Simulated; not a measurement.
# MnPt3 (Pm-3m): energies of spin spirals, part 2 of 2

Aim: the energy of flat spin spirals in MnPt3 (Pm-3m) at several wave vectors, without spin–orbit coupling.

DFT LDA, scalar-relativistic, plane waves, PAW.

## (6) Flat spin spiral, q = 0.5 X

Contents of input.yaml:

```yaml
crystal:
  lattice:
    - [3.8969996648, 0.0, 0.0]
    - [0.0, 3.8969996648, 0.0]
    - [0.0, 0.0, 3.8969996648]
  atoms:
    - { symbol: Mn, position: [0.0, 0.0, 0.0], spin: 4.02, spin_axis: [1.0, 0.0, 0.0] }
    - { symbol: Pt, position: [0.0, 0.5, 0.5] }
    - { symbol: Pt, position: [0.5, 0.0, 0.5] }
    - { symbol: Pt, position: [0.5, 0.5, 0.0] }
basis:
  ecutwfc: 420
  ecutrho_ratio: 4
kpoints:
  mp_grid: { grid: [10, 10, 10] }
hamiltonian:
  xc: lda
scf:
  occupations: { method: gaussian, width: 0.05 }
output:
  forces: true
  stress: false
  eigenvalues: true
  populations: true
magnetization:
  noncollinear: true
  spin_orbit: false
  spin_spiral: { q: [0.0, 0.25, 0.0] }
```

Command:

```
$ dft run input.yaml --threads 4 --pin off --max-ram 9216MiB --backend cpu --events-out ev --progress --plain --runs-dir out
```

What it wrote, cut to the lines that bear on the results:

```text
Warning: RAYON_NUM_THREADS=4 ignored (pool sized by the plan → 4); use --threads N
[...]
Pseudopotentials: kind: paw
Pseudopotential: Mn, paw, valence charge 15, recommended cutoff 420 eV (normal), Mn.paw
Pseudopotential: Pt, paw, valence charge 18, recommended cutoff 420 eV (normal), Pt.paw
Functional definition: SPW92
[...]
Crystal: 4 atoms, lattice volume = 59.182 Å³
Basis set: ecut = 420 eV, 1189 PW (Γ)
Bands: 84, of which v1, the nominal top of the filled ones, is band 69 counted from 1 (68 counted from 0)
Symmetry: 8 space group operations
k-points: 126 of 1000
Spin spiral: q = (0, 0.25, 0) of the reciprocal vectors; moments are told in the frame that turns with it, a site's in that at the site
[...]
Starting moments: Σ|m| = 4.02 μB on 1 of 4 sites
[...]
Absolute magnetization: 4.2745 μB (∫|m|, with the PAW one-centre terms)
  site 0: m = (+3.6261, -0.0000, +0.0000) μB, |m| = 3.6261 μB  (R = 1.14 Å)
  site 1: m = (+0.1296, +0.0000, +0.0000) μB, |m| = 0.1296 μB  (R = 1.14 Å)
  site 2: m = (+0.1532, +0.0000, +0.0000) μB, |m| = 0.1532 μB  (R = 1.14 Å)
  site 3: m = (+0.1296, +0.0000, +0.0000) μB, |m| = 0.1296 μB  (R = 1.14 Å)
Free energy (F): -40577.110505 eV
[...]
E sigma→0 (E₀):  -40577.107823 eV
Entropy (-TS):   -0.005364 eV (-1.341 meV/atom)
Fermi energy:    21.158717 eV
[...]
--- Forces (eV/Å), atoms counted from 1 ---
  atom   1  Mn    -0.00000000    -0.00000002     0.00000000
  atom   2  Pt    -0.00000000     0.00000000     0.00000000
  atom   3  Pt     0.00000000     0.00000000     0.00000000
  atom   4  Pt     0.00000000     0.00000000     0.00000000
[...]
--- Band table (eV; the first three rows and the last of 126) ---
[...]
--- Löwdin populations: 4 sites ---
  site symbol       q [e]
     0     Mn     14.4817
     1     Pt     17.9543
     2     Pt     17.9536
     3     Pt     17.9543
  spilling = 0.009509 (of n_electrons = 69.000000)
```

Wall time 98 s (4 threads of Arm Neoverse V1, shared host); peak memory 1.3 GiB.

Read off: metallic, moments in the atoms' spheres Mn 3.63; Pt 0.13, 0.15 μB.

## (7) Flat spin spiral, q = 0.5 M

input.yaml: that of step 6 with these lines changed.

```diff
@@ -27,2 +27,2 @@
   spin_orbit: false
-  spin_spiral: { q: [0.0, 0.25, 0.0] }
+  spin_spiral: { q: [0.25, 0.25, 0.0] }
```

Command:

```
$ dft run input.yaml --threads 4 --pin off --max-ram 9216MiB --backend cpu --events-out ev --progress --plain --runs-dir out
```

What it wrote, cut to the lines that bear on the results:

```text
Warning: RAYON_NUM_THREADS=4 ignored (pool sized by the plan → 4); use --threads N
[...]
[... 4 set-up lines as earlier in the session ...]
[...]
Crystal: 4 atoms, lattice volume = 59.182 Å³
Basis set: ecut = 420 eV, 1189 PW (Γ)
Bands: 84, of which v1, the nominal top of the filled ones, is band 69 counted from 1 (68 counted from 0)
[... 1 set-up line as earlier in the session ...]
k-points: 186 of 1000
Spin spiral: q = (0.25, 0.25, 0) of the reciprocal vectors; moments are told in the frame that turns with it, a site's in that at the site
[...]
Starting moments: Σ|m| = 4.02 μB on 1 of 4 sites
[...]
Absolute magnetization: 4.1336 μB (∫|m|, with the PAW one-centre terms)
  site 0: m = (+3.6206, +0.0000, +0.0000) μB, |m| = 3.6206 μB  (R = 1.14 Å)
  site 1: m = (+0.0812, +0.0000, +0.0000) μB, |m| = 0.0812 μB  (R = 1.14 Å)
  site 2: m = (+0.0812, +0.0000, +0.0000) μB, |m| = 0.0812 μB  (R = 1.14 Å)
  site 3: m = (+0.0989, +0.0000, +0.0000) μB, |m| = 0.0989 μB  (R = 1.14 Å)
Free energy (F): -40577.098751 eV
[...]
E sigma→0 (E₀):  -40577.095706 eV
Entropy (-TS):   -0.006090 eV (-1.522 meV/atom)
Fermi energy:    21.162222 eV
[...]
--- Forces (eV/Å), atoms counted from 1 ---
  atom   1  Mn    -0.00000001    -0.00000001     0.00000000
  atom   2  Pt     0.00000001    -0.00000001     0.00000000
  atom   3  Pt    -0.00000001     0.00000001     0.00000000
  atom   4  Pt     0.00000002     0.00000002     0.00000000
[...]
--- Band table (eV; the first three rows and the last of 186) ---
[...]
--- Löwdin populations: 4 sites ---
  site symbol       q [e]
     0     Mn     14.4783
     1     Pt     17.9553
     2     Pt     17.9553
     3     Pt     17.9569
  spilling = 0.009482 (of n_electrons = 69.000000)
```

It took 2.6 min on 4 threads of Arm Neoverse V1, shared host; peak memory 1.6 GiB.

In short: no gap, moments in the atoms' spheres Mn 3.62; Pt 0.08, 0.10 μB.

## (8) Flat spin spiral, q = 0.5 R

input.yaml: that of step 7 with these lines changed.

```diff
@@ -27,2 +27,2 @@
   spin_orbit: false
-  spin_spiral: { q: [0.25, 0.25, 0.0] }
+  spin_spiral: { q: [0.25, 0.25, 0.25] }
```

Command:

```
$ dft run input.yaml --threads 4 --pin off --max-ram 9216MiB --backend cpu --events-out ev --progress --plain --runs-dir out
```

What it wrote, cut to the lines that bear on the results:

```text
Warning: RAYON_NUM_THREADS=4 ignored (pool sized by the plan → 4); use --threads N
[...]
[... 4 set-up lines as earlier in the session ...]
[...]
Crystal: 4 atoms, lattice volume = 59.182 Å³
Basis set: ecut = 420 eV, 1189 PW (Γ)
Bands: 84, of which v1, the nominal top of the filled ones, is band 69 counted from 1 (68 counted from 0)
[... 1 set-up line as earlier in the session ...]
k-points: 116 of 1000
Spin spiral: q = (0.25, 0.25, 0.25) of the reciprocal vectors; moments are told in the frame that turns with it, a site's in that at the site
[...]
Starting moments: Σ|m| = 4.02 μB on 1 of 4 sites
[...]
Absolute magnetization: 4.0136 μB (∫|m|, with the PAW one-centre terms)
  site 0: m = (+3.6313, -0.0000, +0.0000) μB, |m| = 3.6313 μB  (R = 1.14 Å)
  site 1: m = (+0.0436, -0.0000, +0.0000) μB, |m| = 0.0436 μB  (R = 1.14 Å)
  site 2: m = (+0.0436, -0.0000, +0.0000) μB, |m| = 0.0436 μB  (R = 1.14 Å)
  site 3: m = (+0.0436, -0.0000, +0.0000) μB, |m| = 0.0436 μB  (R = 1.14 Å)
Free energy (F): -40577.079053 eV
[...]
E sigma→0 (E₀):  -40577.076223 eV
Entropy (-TS):   -0.005659 eV (-1.415 meV/atom)
Fermi energy:    21.166755 eV
[...]
--- Forces (eV/Å), atoms counted from 1 ---
  atom   1  Mn    -0.00000001    -0.00000001    -0.00000001
  atom   2  Pt    -0.00000000    -0.00000000    -0.00000000
  atom   3  Pt    -0.00000000    -0.00000000    -0.00000000
  atom   4  Pt    -0.00000000    -0.00000000    -0.00000000
[...]
--- Band table (eV; the first three rows and the last of 116) ---
[...]
--- Löwdin populations: 4 sites ---
  site symbol       q [e]
     0     Mn     14.4733
     1     Pt     17.9576
     2     Pt     17.9576
     3     Pt     17.9576
  spilling = 0.009477 (of n_electrons = 69.000000)
```

Run time: 2 min. Hardware: 4 threads of Arm Neoverse V1, shared host; peak memory 1.2 GiB.

Read off: a metal on this mesh, moments in the atoms' spheres Mn 3.63 μB.

## (9) Flat spin spiral, q = 0.25 X

input.yaml: that of step 8 with these lines changed.

```diff
@@ -27,2 +27,2 @@
   spin_orbit: false
-  spin_spiral: { q: [0.25, 0.25, 0.25] }
+  spin_spiral: { q: [0.0, 0.125, 0.0] }
```

Command:

```
$ dft run input.yaml --threads 4 --pin off --max-ram 9216MiB --backend cpu --events-out ev --progress --plain --runs-dir out
```

What it wrote, cut to the lines that bear on the results:

```text
Warning: RAYON_NUM_THREADS=4 ignored (pool sized by the plan → 4); use --threads N
[...]
[... 4 set-up lines as earlier in the session ...]
[...]
Crystal: 4 atoms, lattice volume = 59.182 Å³
Basis set: ecut = 420 eV, 1189 PW (Γ)
Bands: 84, of which v1, the nominal top of the filled ones, is band 69 counted from 1 (68 counted from 0)
[... 1 set-up line as earlier in the session ...]
k-points: 126 of 1000
Spin spiral: q = (0, 0.125, 0) of the reciprocal vectors; moments are told in the frame that turns with it, a site's in that at the site
[...]
Starting moments: Σ|m| = 4.02 μB on 1 of 4 sites
[...]
Absolute magnetization: 4.2920 μB (∫|m|, with the PAW one-centre terms)
  site 0: m = (+3.6428, +0.0000, +0.0000) μB, |m| = 3.6428 μB  (R = 1.14 Å)
  site 1: m = (+0.1415, +0.0000, +0.0000) μB, |m| = 0.1415 μB  (R = 1.14 Å)
  site 2: m = (+0.1469, +0.0000, +0.0000) μB, |m| = 0.1469 μB  (R = 1.14 Å)
  site 3: m = (+0.1415, +0.0000, +0.0000) μB, |m| = 0.1415 μB  (R = 1.14 Å)
Free energy (F): -40577.122130 eV
[...]
E sigma→0 (E₀):  -40577.119900 eV
Entropy (-TS):   -0.004460 eV (-1.115 meV/atom)
Fermi energy:    21.144700 eV
[...]
--- Forces (eV/Å), atoms counted from 1 ---
  atom   1  Mn     0.00000000    -0.00000002     0.00000000
  atom   2  Pt     0.00000000     0.00000000     0.00000000
  atom   3  Pt     0.00000000     0.00000000     0.00000000
  atom   4  Pt     0.00000000     0.00000000     0.00000000
[...]
--- Band table (eV; the first three rows and the last of 126) ---
[...]
--- Löwdin populations: 4 sites ---
  site symbol       q [e]
     0     Mn     14.4889
     1     Pt     17.9510
     2     Pt     17.9508
     3     Pt     17.9510
  spilling = 0.009539 (of n_electrons = 69.000000)
```

Wall time 1.8 min (4 threads of Arm Neoverse V1, shared host); peak memory 1.3 GiB.

Result: metallic, moments in the atoms' spheres Mn 3.64; Pt 0.14, 0.15 μB.

## (10) Flat spin spiral, q = 0.75 X

input.yaml: that of step 9 with these lines changed.

```diff
@@ -27,2 +27,2 @@
   spin_orbit: false
-  spin_spiral: { q: [0.0, 0.125, 0.0] }
+  spin_spiral: { q: [0.0, 0.375, 0.0] }
```

Command:

```
$ dft run input.yaml --threads 4 --pin off --max-ram 9216MiB --backend cpu --events-out ev --progress --plain --runs-dir out
```

What it wrote, cut to the lines that bear on the results:

```text
Warning: RAYON_NUM_THREADS=4 ignored (pool sized by the plan → 4); use --threads N
[...]
[... 4 set-up lines as earlier in the session ...]
[...]
Crystal: 4 atoms, lattice volume = 59.182 Å³
Basis set: ecut = 420 eV, 1189 PW (Γ)
Bands: 84, of which v1, the nominal top of the filled ones, is band 69 counted from 1 (68 counted from 0)
[... 1 set-up line as earlier in the session ...]
k-points: 126 of 1000
Spin spiral: q = (0, 0.375, 0) of the reciprocal vectors; moments are told in the frame that turns with it, a site's in that at the site
[...]
Starting moments: Σ|m| = 4.02 μB on 1 of 4 sites
[...]
Absolute magnetization: 4.1097 μB (∫|m|, with the PAW one-centre terms)
  site 0: m = (+3.6078, +0.0000, +0.0000) μB, |m| = 3.6078 μB  (R = 1.14 Å)
  site 1: m = (+0.0704, +0.0000, +0.0000) μB, |m| = 0.0704 μB  (R = 1.14 Å)
  site 2: m = (+0.1078, +0.0000, +0.0000) μB, |m| = 0.1078 μB  (R = 1.14 Å)
  site 3: m = (+0.0704, +0.0000, +0.0000) μB, |m| = 0.0704 μB  (R = 1.14 Å)
Free energy (F): -40577.098204 eV
[...]
E sigma→0 (E₀):  -40577.095341 eV
Entropy (-TS):   -0.005727 eV (-1.432 meV/atom)
Fermi energy:    21.176056 eV
[...]
--- Forces (eV/Å), atoms counted from 1 ---
  atom   1  Mn     0.00000000     0.00000001     0.00000000
  atom   2  Pt    -0.00000000     0.00000000     0.00000000
  atom   3  Pt     0.00000000    -0.00000000     0.00000000
  atom   4  Pt    -0.00000000     0.00000000     0.00000000
[...]
--- Band table (eV; the first three rows and the last of 126) ---
[...]
--- Löwdin populations: 4 sites ---
  site symbol       q [e]
     0     Mn     14.4789
     1     Pt     17.9585
     2     Pt     17.9506
     3     Pt     17.9585
  spilling = 0.009471 (of n_electrons = 69.000000)
```

Wall time 2 min (4 threads of Arm Neoverse V1, shared host); peak memory 1.3 GiB.

In short: no gap, moments in the atoms' spheres Mn 3.61; Pt 0.07, 0.11 μB.

## (11) All runs side by side

What follows sums up all 2 parts.

Energies count from the first row and have the smearing extrapolated to zero.

| wave vector | energy (meV/cell) | largest spin moment (μB) | gap on the mesh (eV) | time |
| --- | --- | --- | --- | --- |
| Γ | 0.0 | 3.65 | under the smearing | 45 s |
| X | 25.8 | 3.61 | under the smearing | 1.8 min |
| M | 15.0 | 3.61 | under the smearing | 3.1 min |
| R | 174.3 | 3.57 | under the smearing | 1.9 min |
| 0.5 of the way to X | 19.2 | 3.63 | under the smearing | 98 s |
| 0.5 of the way to M | 31.4 | 3.62 | under the smearing | 2.6 min |
| 0.5 of the way to R | 50.8 | 3.63 | under the smearing | 2 min |
| 0.25 of the way to X | 7.2 | 3.64 | under the smearing | 1.8 min |
| 0.75 of the way to X | 31.7 | 3.61 | under the smearing | 2 min |

The lowest is «Γ», 7.2 meV/cell under the next and 174.3 under the highest. The ferromagnet is stable against the spirals tried. Spin–orbit coupling is left out, though the cell holds Pt; in elements this heavy it can shift levels and gaps by tenths of an eV.
